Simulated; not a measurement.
# TiZn3: LAPW beside PAW

Aim: solve TiZn3 at one geometry with full-potential LAPW, PAW on the default files and all-electron PAW on datasets made for the crystal, and see where they agree.

Program: an electronic-structure code. Level of theory: DFT PBE, scalar-relativistic. These are calculated values, not measurements.

### 1 The system as given

It takes space group Pm-3m (No. 221, cubic). The conventional cell has a = 3.932 Å, b = 3.932 Å, c = 3.932 Å, α = 90.00°, β = 90.00°, γ = 90.00°. Around Ti (site symmetry m-3m) lie 12 Zn at 2.78 Å. Zn (site symmetry 4/mmm) is surrounded by 4 Ti at 2.78 Å and 8 Zn at 2.78 Å.

Structure file:

```cif
data_structure
_symmetry_space_group_name_H-M 'P 1'
_symmetry_Int_Tables_number 1
_cell_length_a 3.9322
_cell_length_b 3.9322
_cell_length_c 3.9322
_cell_angle_alpha 90.000
_cell_angle_beta 90.000
_cell_angle_gamma 90.000
_cell_volume 60.80
loop_
_atom_site_label
_atom_site_type_symbol
_atom_site_fract_x
_atom_site_fract_y
_atom_site_fract_z
_atom_site_occupancy
Ti1 Ti 0.00000 0.00000 0.00000 1
Zn1 Zn 0.00000 0.50000 0.50000 1
Zn2 Zn 0.50000 0.00000 0.50000 1
Zn3 Zn 0.50000 0.50000 0.00000 1
```

The structure is an experimental refinement, used without relaxation.

Atoms are numbered in the order of the input: Ti1, Zn2, Zn3, Zn4.

### 2 Full-potential LAPW

input.yaml

```yaml
crystal:
  lattice:
    - [3.9322, 0.0, 0.0]
    - [0.0, 3.9322, 0.0]
    - [0.0, 0.0, 3.9322]
  atoms:
    - { symbol: Ti, position: [0.0, 0.0, 0.0] }
    - { symbol: Zn, position: [0.0, 0.5, 0.5] }
    - { symbol: Zn, position: [0.5, 0.0, 0.5] }
    - { symbol: Zn, position: [0.5, 0.5, 0.0] }
kpoints:
  mp_grid: { grid: [8, 8, 8] }
  band_path:
    path:
      - [0.0, 0.0, 0.0]
      - [0.0, 0.5, 0.0]
      - [0.5, 0.5, 0.0]
      - [0.0, 0.0, 0.0]
      - [0.5, 0.5, 0.5]
      - [0.0, 0.5, 0.0]
      - [0.5, 0.5, 0.5]
      - [0.5, 0.5, 0.0]
    npoints: 8
scf:
  occupations: { method: fermi_dirac, width: 0.03 }
hamiltonian:
  xc: pbe
  pseudopotentials: { kind: all_electron, lapw: { basis_error: 0.0005 } }
output:
  forces: true
  stress: true
  eigenvalues: true
  populations: true
  dos: { projected: true, de: 0.2, e_range: [-14, 8] }
```

The program printed, shortened:

```text
Ti: projections on atomic orbitals take those of the free atom 1s2 2s2 2p6 3s2 3p6 3d2 4s2, of charge +0.00 (hamiltonian.pseudopotentials.projection_atoms)
Zn: projections on atomic orbitals take those of the free atom 1s2 2s2 2p6 3s2 3p6 3d10 4s2, of charge +0.00 (hamiltonian.pseudopotentials.projection_atoms)
LAPW: plane waves up to 8.238 Å⁻¹, error target 5.0e-4 eV per atom; small_component_spin mean_spin; Ti in spheres of 1.391 Å, 12 of its electrons in bands, Dirac shells []; Zn in spheres of 1.390 Å, 20 of its electrons in bands, Dirac shells []
[...]
Pseudopotentials: kind: all_electron
Pseudopotential: Ti, LAPW, valence charge 12, Koelling and Harmon's equation, gaussian nucleus
Pseudopotential: Zn, LAPW, valence charge 20, Koelling and Harmon's equation, gaussian nucleus
Functional definition: PBE
[...]
Crystal: 4 atoms, lattice volume = 60.800 Å³
Basis set: ecut = 258.55459247395936 eV, 587 PW (Γ), exchange–correlation at level 2
Bands: 44, of which v1, the nominal top of the filled ones, is band 36 counted from 1 (35 counted from 0)
Symmetry: 48 space group operations
Space group: Pm-3m (ITA 221), of the structure as read, at distance tolerance 3.9e-5 Å
k-points: 35 of 512
[...]
SCF iter   1: F=—  HF=-169854.234358 eV  |F-HF|=—  |Δ(HF+E_count)|=         —  Δρ=3.03e-2  dr2=1.49e0  ethr=2.06e-3  ⟨swp⟩=2.0  Hψ=9902  notcnv=0
[...]
the basis was enlarged: its passes take 127.4 KiB over the memory plan, 1 of 1 planned eigensolver slots
[...]
SCF iter  10: F=-169853.180144 eV  HF=-169853.180144 eV  |F-HF|=4.25e-9  |Δ(HF+E_count)|=   1.09e-8  Δρ=5.66e-6  dr2=2.33e-8  ethr=8.07e-10  ⟨swp⟩=2.2  Hψ=4507  notcnv=0
[...]
NSCF: frozen V_eff on 57 k-points
SCF converged after 10 iterations
Free energy (F): -169853.180144 eV
[...]
E sigma→0 (E₀):  -169853.173898 eV
Entropy (-TS):   -0.012493 eV (-3.123 meV/atom)
Fermi energy:    13.929276 eV
[...]
--- Forces (eV/Å), atoms counted from 1 ---
  atom   1  Ti     0.00000000     0.00000000    -0.00000000
  atom   2  Zn     0.00000000     0.00000000     0.00000000
  atom   3  Zn    -0.00000000     0.00000000     0.00000000
  atom   4  Zn     0.00000000    -0.00000000    -0.00000000
[...]
--- Stress (GPa, compression-positive) ---
       -0.775984       0.000000       0.000000
        0.000000      -0.775984       0.000000
        0.000000       0.000000      -0.775984
  P = ⅓ Tr σ = -0.7760 GPa (-7.760 kbar)
--- Band table (eV; the first three rows and the last of 35) ---
[...]
--- Löwdin populations: 4 sites ---
  site symbol       q [e]
     0     Ti     22.5046
     1     Zn     29.2890
     2     Zn     29.2890
     3     Zn     29.2890
  spilling = 0.014539 (of n_electrons = 112.000000)
```

It took 47 s on 1 thread, shared host.

Read from it: pressure -0.78 GPa; no gap.

At the corners of the path (eV, zero at the Fermi level):

```csv
point,band 33,band 34,band 35,band 36,band 37,band 38,band 39
Γ,-0.72,-0.72,0.26,0.26,0.26,1.50,1.50
X,-6.01,-0.38,-0.38,-0.35,1.49,1.60,3.46
M,-3.55,-3.55,-3.01,0.25,0.25,1.66,2.08
Γ,-0.72,-0.72,0.26,0.26,0.26,1.50,1.50
R,-2.38,-2.38,-2.37,-1.39,-1.39,-1.39,1.86
X,-6.01,-0.38,-0.38,-0.35,1.49,1.60,3.46
R,-2.38,-2.38,-2.37,-1.39,-1.39,-1.39,1.86
M,-3.55,-3.55,-3.01,0.25,0.25,1.66,2.08
```

States per cell, counted by energy window (eV from the Fermi level, on a grid of 0.20 eV):

```csv
from,to,total,Zn 3d,Ti 3d,Zn 4s
-10,-9,0.00,0.00,0.00,0.00
-9,-8,0.31,0.02,0.00,0.21
-8,-7,9.03,8.04,0.09,0.72
-7,-6,21.71,21.10,0.10,0.38
-6,-5,0.88,0.27,0.07,0.45
-5,-4,0.76,0.10,0.07,0.40
-4,-3,1.02,0.10,0.12,0.55
-3,-2,1.38,0.11,0.30,0.73
-2,-1,1.54,0.06,0.57,0.38
-1,0,3.05,0.06,1.92,0.14
0,1,2.06,0.04,1.59,0.02
1,2,2.61,0.03,2.16,0.07
2,3,2.87,0.03,1.58,0.21
3,4,1.42,0.01,0.47,0.37
4,5,2.16,0.01,0.46,0.62
```

### 3 PAW on the default files

Edit input.yaml of step 2 so:

```diff
@@ -27,3 +27,3 @@
   xc: pbe
-  pseudopotentials: { kind: all_electron, lapw: { basis_error: 0.0005 } }
+  pseudopotentials: { kind: paw }
 output:
@@ -32,3 +32,5 @@
   eigenvalues: true
+  efg: { contact_densities: true }
   populations: true
+  bader: true
   dos: { projected: true, de: 0.2, e_range: [-14, 8] }
```

The program printed, shortened:

```text
[...]
Pseudopotentials: kind: paw
Pseudopotential: Ti, paw, valence charge 12, recommended cutoff 420 eV (normal)
Pseudopotential: Zn, paw, valence charge 12, recommended cutoff 420 eV (normal)
[... 1 set-up line as earlier in the session ...]
[...]
Crystal: 4 atoms, lattice volume = 60.800 Å³
Basis set: ecut = 420 eV, 1213 PW (Γ), exchange–correlation on 54×54×54 points (8 copies of the dense FFT grid, shifted against one another)
Bands: 29, of which v1, the nominal top of the filled ones, is band 24 counted from 1 (23 counted from 0)
[... 2 set-up lines as earlier in the session ...]
k-points: 35 of 512
[...]
SCF iter   1: F=—  HF=-12457.550060 eV  |F-HF|=—  |Δ(HF+E_count)|=         —  Δρ=7.17e-3  dr2=6.15e-2  ethr=1.77e-3  ⟨swp⟩=6.0  Hψ=4531  notcnv=0
[...]
  atom   2  Zn V_zz =    +4.107376   η = 0.0000   by run symmetry: allowed
            electrostatic potential = -3947.106758 V   contact ρ = 166622.250997 e/Å³
  atom   3  Zn V_zz =    +4.107376   η = 0.0000   by run symmetry: allowed
            electrostatic potential = -3947.106758 V   contact ρ = 166622.250997 e/Å³
  atom   4  Zn V_zz =    +4.107376   η = 0.0000   by run symmetry: allowed
            electrostatic potential = -3947.106758 V   contact ρ = 166622.250997 e/Å³
--- Band table (eV; the first three rows and the last of 35) ---
[... band rows left out ...]
[...]
--- Löwdin populations: 4 sites ---
  site symbol       q [e]
     0     Ti     12.5401
     1     Zn     11.2823
     2     Zn     11.2823
     3     Zn     11.2823
  spilling = 0.033602 (of n_electrons = 48.000000)
--- Bader charges: 4 sites ---
  site symbol  charge [e]  shift [e]
     0     Ti      1.1386     0.0021
     1     Zn     -0.3795     0.0007
     2     Zn     -0.3795     0.0007
     3     Zn     -0.3795     0.0007
  estimated error of the sums over rays = 2.8e-4 e
```

Run time: 27 s. Hardware: 1 thread, shared host.

Read from it: pressure -0.77 GPa; no gap; Vzz Ti1 0 (by symmetry or below 0.004), Zn2 4.11 (η = 0.00) (10²¹ V/m²).

```csv
atom,Bader charge (e),basin volume (Å³)
Ti1,+1.14,11.90
Zn2,-0.38,16.30
```

### 4 All-electron PAW on datasets made for the crystal

Edit input.yaml of step 3 so:

```diff
@@ -27,3 +27,3 @@
   xc: pbe
-  pseudopotentials: { kind: paw }
+  pseudopotentials: { kind: all_electron, datasets: crystal }
 output:
@@ -33,4 +33 @@
   efg: { contact_densities: true }
-  populations: true
-  bader: true
-  dos: { projected: true, de: 0.2, e_range: [-14, 8] }
```

The program printed, shortened:

```text
[...]
band count auto-derived: 25 (N_el = 40.0; filled up to band 20; 24 by the electrons, moments and atoms)
[...]
[... 1 set-up line as earlier in the session ...]
Pseudopotential: Ti, paw, valence charge 12, recommended cutoff 240 eV (normal), Koelling and Harmon's equation, gaussian nucleus
Pseudopotential: Zn, paw, valence charge 12, recommended cutoff 240 eV (normal), Koelling and Harmon's equation, gaussian nucleus
[... 1 set-up line as earlier in the session ...]
[...]
Crystal: 4 atoms, lattice volume = 60.800 Å³
Basis set: ecut = 240 eV, 485 PW (Γ), exchange–correlation on 40×40×40 points (8 copies of the dense FFT grid, shifted against one another)
Bands: 25, of which v1, the nominal top of the filled ones, is band 20 counted from 1 (19 counted from 0)
[... 2 set-up lines as earlier in the session ...]
k-points: 35 of 512
[...]
        0.000000      -0.772695       0.000000
        0.000000       0.000000      -0.772695
  P = ⅓ Tr σ = -0.7727 GPa (-7.727 kbar)
  It holds what live shells' own plane waves past their cutoff add
--- PAW observables at the nuclei: V_zz in 10²¹ V/m², potentials from the cell's mean, atoms counted from 1 ---
  atom   1  Ti V_zz =    +0.000000   η = 0.0000   by run symmetry: forbidden
            electrostatic potential = -2531.021257 V   contact ρ = 56828.592040 e/Å³
  atom   2  Zn V_zz =    +4.105230   η = 0.0000   by run symmetry: allowed
            electrostatic potential = -3947.188315 V   contact ρ = 166693.639579 e/Å³
  atom   3  Zn V_zz =    +4.105230   η = 0.0000   by run symmetry: allowed
            electrostatic potential = -3947.188316 V   contact ρ = 166693.639589 e/Å³
  atom   4  Zn V_zz =    +4.105230   η = 0.0000   by run symmetry: allowed
            electrostatic potential = -3947.188316 V   contact ρ = 166693.639588 e/Å³
--- Band table (eV; the first three rows and the last of 35) ---
[... band rows left out ...]
[...]
```

It took 26 s on 1 thread, shared host.

Read from it: pressure -0.77 GPa; no gap; Vzz Ti1 0 (by symmetry or below 0.004), Zn2 4.11 (η = 0.00) (10²¹ V/m²).

```csv
atom,contact density (e/Å³)
Ti1,56828.59
Zn2,166693.6
```

### 5 The methods compared

```
          method  pressure (GPa)  Vzz Zn2 (10²¹ V/m²)  SCF cycles, all passes
            LAPW           -0.78                    –                      10
             PAW           -0.77                 4.11                       7
crystal datasets           -0.77                 4.11                      11
```

### 6 Summary of results

| quantity | value |
| --- | --- |
| pressure | LAPW -0.78, PAW -0.77, crystal datasets -0.77 GPa |
| gap (LAPW) | none |
| Bader charges (PAW) | Ti1 +1.14, Zn2 -0.38 e |

**Reading.** The pressure of -0.8 GPa pushes the cell to shrink, with the atoms held in place. There is no gap at this level; the crystal is a metal here. Within 0.3 eV of the Fermi level the largest projected share is Ti 3d (94 %). The projection holds only the free atom's occupied shells (Ti 4s, Ti 3d, Zn 4s, Zn 3d in this range). The field gradient at Zn2, the largest by crystal datasets, is 4.11 by PAW and 4.11 by crystal datasets (10²¹ V/m²), within 5 %. PAW lies less than 0.01 GPa from LAPW in pressure. The price, with the outputs that each input asks for: 47 s for LAPW against 27 s for PAW, about 1.7 to one.
